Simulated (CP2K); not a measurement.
**CHBrF2 (bromodifluoromethane) at PBE/aug-cc-pVDZ**

Aim: the energy change on altering one bond length of CHBrF2 (bromodifluoromethane) at PBE/aug-cc-pVDZ, from 2 runs. 

The results are computed with CP2K 2026.2.

2 further runs of the same task are left out: 1 that didn't finish, 1 set aside as unsound or not needed.

**The experiment to reproduce.**

NIST CCCBDB quotes, for the gas: dipole moment 1.5 D.

The runs below are set against these values where they give the same quantity.

### 1 Starting point

CHBrF2: 5 atoms, total charge 0, spin state singlet. As SMILES, `FC(F)Br`. The shape is that of a PBE0-D4/def2-TZVP optimisation.

Bond lengths: F1–C2 1.332 Å, C2–F3 1.332 Å, C2–Br4 1.938 Å, C2–H5 1.090 Å. Angles: F1–C2–F3 108.5°, F1–C2–Br4 109.7°, F3–C2–Br4 109.7°, F1–C2–H5 110.3°, F3–C2–H5 110.3°, Br4–C2–H5 108.2°.

### 2 A single-point energy at PBE/aug-cc-pVDZ

molecule.inp reads:

```
&GLOBAL
 PROJECT_NAME molecule
 RUN_TYPE ENERGY
 PRINT_LEVEL MEDIUM
&END

&FORCE_EVAL
 METHOD QS
 &DFT
  BASIS_SET_FILE_NAME ./aug_cc_pvdz.basis
  POTENTIAL_FILE_NAME POTENTIAL
  CHARGE 0
  MULTIPLICITY 1
  ! Quickstep
  &QS
   METHOD GAPW
   EPS_DEFAULT 1.0E-10
  &END
  &MGRID
   CUTOFF 280
   REL_CUTOFF 50
   NGRIDS 4
  &END
  &POISSON
   PERIODIC NONE
   POISSON_SOLVER MULTIPOLE
  &END
  &SCF
   SCF_GUESS ATOMIC
   EPS_SCF 1.0E-07
   MAX_SCF 150
   ADDED_MOS 5
   &DIAGONALIZATION
    ALGORITHM STANDARD
   &END
   &MIXING
    METHOD DIRECT_P_MIXING
    ALPHA 0.4
   &END
  &END
  &XC
   &XC_FUNCTIONAL
    &GGA_X_PBE
    &END
    &GGA_C_PBE
    &END
   &END
  &END
  &PRINT
   &MOMENTS
    PERIODIC F
    REFERENCE COM
    MAX_MOMENT 1
   &END
   &MO ON
    ENERGIES T
    OCCUPATION_NUMBERS T
    NDIGITS 6
    &EACH
     QS_SCF 0
    &END
    ADD_LAST NUMERIC
   &END
   &LOWDIN ON
   &END
   &HIRSHFELD OFF
   &END
  &END
 &END
 &SUBSYS
  ! box in angstrom
  &CELL
   ABC [angstrom] 11 10.3 10.7
   PERIODIC NONE
  &END
  &COORD
   F      0.174340    -0.623850     1.201130
   C      0.141760     0.019230     0.034970
   F      0.707870    -0.753840    -0.890480
   Br    -1.695370     0.389750    -0.456680
   H      0.671400     0.968700     0.111060
  &END
  &TOPOLOGY
   &CENTER_COORDINATES
   &END
  &END
  &KIND F
   BASIS_SET aug-cc-pVDZ
   POTENTIAL ALL
   LEBEDEV_GRID 194
   RADIAL_GRID 100
  &END
  &KIND C
   BASIS_SET aug-cc-pVDZ
   POTENTIAL ALL
   LEBEDEV_GRID 194
   RADIAL_GRID 100
  &END
  &KIND Br
   BASIS_SET aug-cc-pVDZ
   POTENTIAL ALL
   LEBEDEV_GRID 194
   RADIAL_GRID 100
  &END
  &KIND H
   BASIS_SET aug-cc-pVDZ
   POTENTIAL ALL
   LEBEDEV_GRID 194
   RADIAL_GRID 100
  &END
 &END
&END
```

Run with:

```bash
OMP_NUM_THREADS=1 cp2k.psmp -i molecule.inp -o molecule.out
```

The program printed:

```text
CP2K| version string:                                       CP2K version 2026.2
[...]
 GLOBAL| Method name                                                        CP2K
[...]
 GLOBAL| Run type                                                         ENERGY
[...]
 DFT| Spin restricted Kohn-Sham (RKS) calculation                            RKS
 DFT| Multiplicity                                                             1
[...]
 DFT| Charge                                                                   0
[...]
 FUNCTIONAL| GGA_X_PBE:
[...]
 FUNCTIONAL| GGA_C_PBE:
[...]
 QS| Method:                                                                GAPW
[...]
 QS| Density cutoff [a.u.]:                                                140.0
[...]
 QS| Relative density cutoff [a.u.]:                                        25.0
[...]
                             - Atoms:                                          5
[...]
                             - Spherical basis functions:                    114
[...]
 Number of electrons:                                                         60
[...]
     1 P_Mix/Diag. 0.40E+00    1.3     0.86691863     -2812.5070796110 -2.81E+03
[...]
    15 DIIS/Diag.  0.36E-07    1.3     0.00000005     -2811.9291561845 -4.55E-13
  *** SCF run converged in    15 steps ***
[...]
  Overlap energy of the core charge distribution:               0.00000103127802
  Self energy of the core charge distribution:               -930.78223979351867
  Core Hamiltonian energy:                                  -2091.11073790043292
  Hartree energy:                                             192.33152080555587
  Exchange-correlation energy:                                -23.85725657728594
[...]
                     Mulliken Population Analysis
 #  Atom  Element  Kind  Atomic population                           Net charge
       1     F        1          9.287403                             -0.287403
       2     C        2          5.314974                              0.685026
       3     F        1          9.287549                             -0.287549
       4     Br       3         34.802615                              0.197385
       5     H        4          1.307458                             -0.307458
 # Total charge                             60.000000                 -0.000000
[...]
  Dipole moment [Debye]
    X=  0.7215316E+00 Y=  0.1096939E+01 Z=  0.1162859E+00  Total=      1.3181068
 ENERGY| Total FORCE_EVAL ( QS ) energy [hartree]          -2811.929156184514341
[...]
```

Run time: 21 s. Hardware: 1 thread of Arm Neoverse V1, shared host; peak memory 0.67 GiB.

### 3 The distorted shape at the same level

job.inp reads:

```
&FORCE_EVAL
    METHOD QS
    &DFT
        BASIS_SET_FILE_NAME ./aug_cc_pvdz.basis
        POTENTIAL_FILE_NAME POTENTIAL
        &QS
            METHOD GAPW
            EPS_DEFAULT 1.0E-10
        &END
        &MGRID
            CUTOFF 280
            REL_CUTOFF 50
            NGRIDS 4
        &END
        &POISSON
            PERIODIC NONE
            POISSON_SOLVER MULTIPOLE
        &END
        &SCF
            SCF_GUESS ATOMIC
            EPS_SCF 1.0E-06
            MAX_SCF 40
            &OT
                MINIMIZER DIIS
                PRECONDITIONER FULL_ALL
            &END
            &OUTER_SCF
                EPS_SCF 1.0E-06
                MAX_SCF 8
            &END
        &END
        &XC
            &XC_FUNCTIONAL
                &GGA_X_PBE
                &END
                &GGA_C_PBE
                &END
            &END
        &END
        &PRINT
            &MOMENTS
                PERIODIC F
                REFERENCE COM
                MAX_MOMENT 1
            &END
            &MO_CUBES
                NLUMO 1
                NHOMO -1
                WRITE_CUBE F
            &END
            &LOWDIN ON
            &END
            &HIRSHFELD OFF
            &END
            &MO_MOLDEN ON
                NDIGITS 8
                NLUMO 1
            &END
        &END
    &END
    &SUBSYS
        &CELL
            ABC 11.3 10.7 11.2
            PERIODIC NONE
        &END
        &COORD
            UNIT bohr
            F     -0.2054435    -0.4484585     3.1442322
            C     -0.2670107     0.7667866     0.9405091
            F      1.3376804    -1.4245511    -1.6827633
            Br    -3.7386833     1.4669679     0.0114253
            H      0.7338638     2.5610249     1.0842984
        &END
        &TOPOLOGY
            &CENTER_COORDINATES
            &END
        &END
        &KIND F
            BASIS_SET aug-cc-pVDZ
            POTENTIAL ALL
            LEBEDEV_GRID 194
            RADIAL_GRID 100
        &END
        &KIND C
            BASIS_SET aug-cc-pVDZ
            POTENTIAL ALL
            LEBEDEV_GRID 194
            RADIAL_GRID 100
        &END
        &KIND Br
            BASIS_SET aug-cc-pVDZ
            POTENTIAL ALL
            LEBEDEV_GRID 194
            RADIAL_GRID 100
        &END
        &KIND H
            BASIS_SET aug-cc-pVDZ
            POTENTIAL ALL
            LEBEDEV_GRID 194
            RADIAL_GRID 100
        &END
    &END
&END

&GLOBAL
    PROJECT_NAME job
    RUN_TYPE ENERGY
    PRINT_LEVEL MEDIUM
&END
```

Run with:

```bash
OMP_NUM_THREADS=1 cp2k.psmp -i job.inp -o job.out
```

The program printed, shortened:

```text
CP2K| version string:                                       CP2K version 2026.2
[...]
 GLOBAL| Method name                                                        CP2K
[...]
 GLOBAL| Run type                                                         ENERGY
[...]
 DFT| Spin restricted Kohn-Sham (RKS) calculation                            RKS
 DFT| Multiplicity                                                             1
[...]
 DFT| Charge                                                                   0
[...]
 FUNCTIONAL| GGA_X_PBE:
[...]
 FUNCTIONAL| GGA_C_PBE:
[...]
 QS| Method:                                                                GAPW
[...]
 QS| Density cutoff [a.u.]:                                                140.0
[...]
 QS| Relative density cutoff [a.u.]:                                        25.0
[...]
                             - Atoms:                                          5
[...]
                             - Spherical basis functions:                    114
[...]
 Number of electrons:                                                         60
[...]
     1 OT DIIS     0.15E+00    1.4     0.60639576     -2648.1596280991 -2.65E+03
[...]
    11 OT DIIS     0.15E+00    1.4     0.00000056     -2811.8496983462 -1.74E-09
  *** SCF run converged in    11 steps ***
[...]
  Overlap energy of the core charge distribution:               0.00000101065161
  Self energy of the core charge distribution:               -930.78223979351867
  Core Hamiltonian energy:                                  -2091.70157999891262
  Hartree energy:                                             193.00106251021543
  Exchange-correlation energy:                                -23.71403622733870
[...]
 WARNING : did not converge in ot_eigensolver
 number of iterations          299  exceeded maximum
 current gradient / target gradient   5.8567880216642199E-005  /    1.0000000000000001E-005
[...]
                     Mulliken Population Analysis
 #  Atom  Element  Kind  Atomic population                           Net charge
       1     F        1          9.209574                             -0.209574
[...]
  Dipole moment [Debye]
    X= -0.1506472E+01 Y=  0.2738176E+01 Z=  0.1978451E+01  Total=      3.6988291
[...]
 HOMO - LUMO gap [eV] :    3.105842
 ENERGY| Total FORCE_EVAL ( QS ) energy [hartree]          -2811.849698346157766
[...]
```

It took 77 s on 1 thread of Arm Neoverse V1, shared host; peak memory 0.73 GiB.

### 4 Results

Level: PBE/aug-cc-pVDZ.

| quantity | value |
| --- | --- |
| first shape: total energy | -2811.92916 Eh |
| first shape: dipole moment | 1.32 D |
| first shape: HOMO energy | -7.50 eV |
| first shape: LUMO energy | -1.66 eV |
| first shape: HOMO–LUMO gap | 5.84 eV |
| distorted shape: total energy | -2811.84970 Eh |
| distorted shape: dipole moment | 3.70 D |
| distorted shape: HOMO energy | -7.77 eV |
| distorted shape: LUMO energy | -4.67 eV |
| distorted shape: HOMO–LUMO gap | 3.11 eV |
| energy change with the C2–F3 bond stretched from 1.332 to 1.998 Å | 2.162 eV |

What this shows: One bond (distorted shape) is far stretched, which a spin-restricted single reference describes badly; a broken-symmetry solution may lie lower. With the C2–F3 bond stretched from 1.332 to 1.998 Å the energy rises by 2.16 eV (209 kJ/mol). The first shape isn't relaxed at this level, so the change isn't measured from a minimum. A restricted reference can't describe the breaking bond well at this length. Experiment gives 1.50 D for the dipole moment (NIST CCCBDB), so the computed value is 0.18 D (12 %) too low.
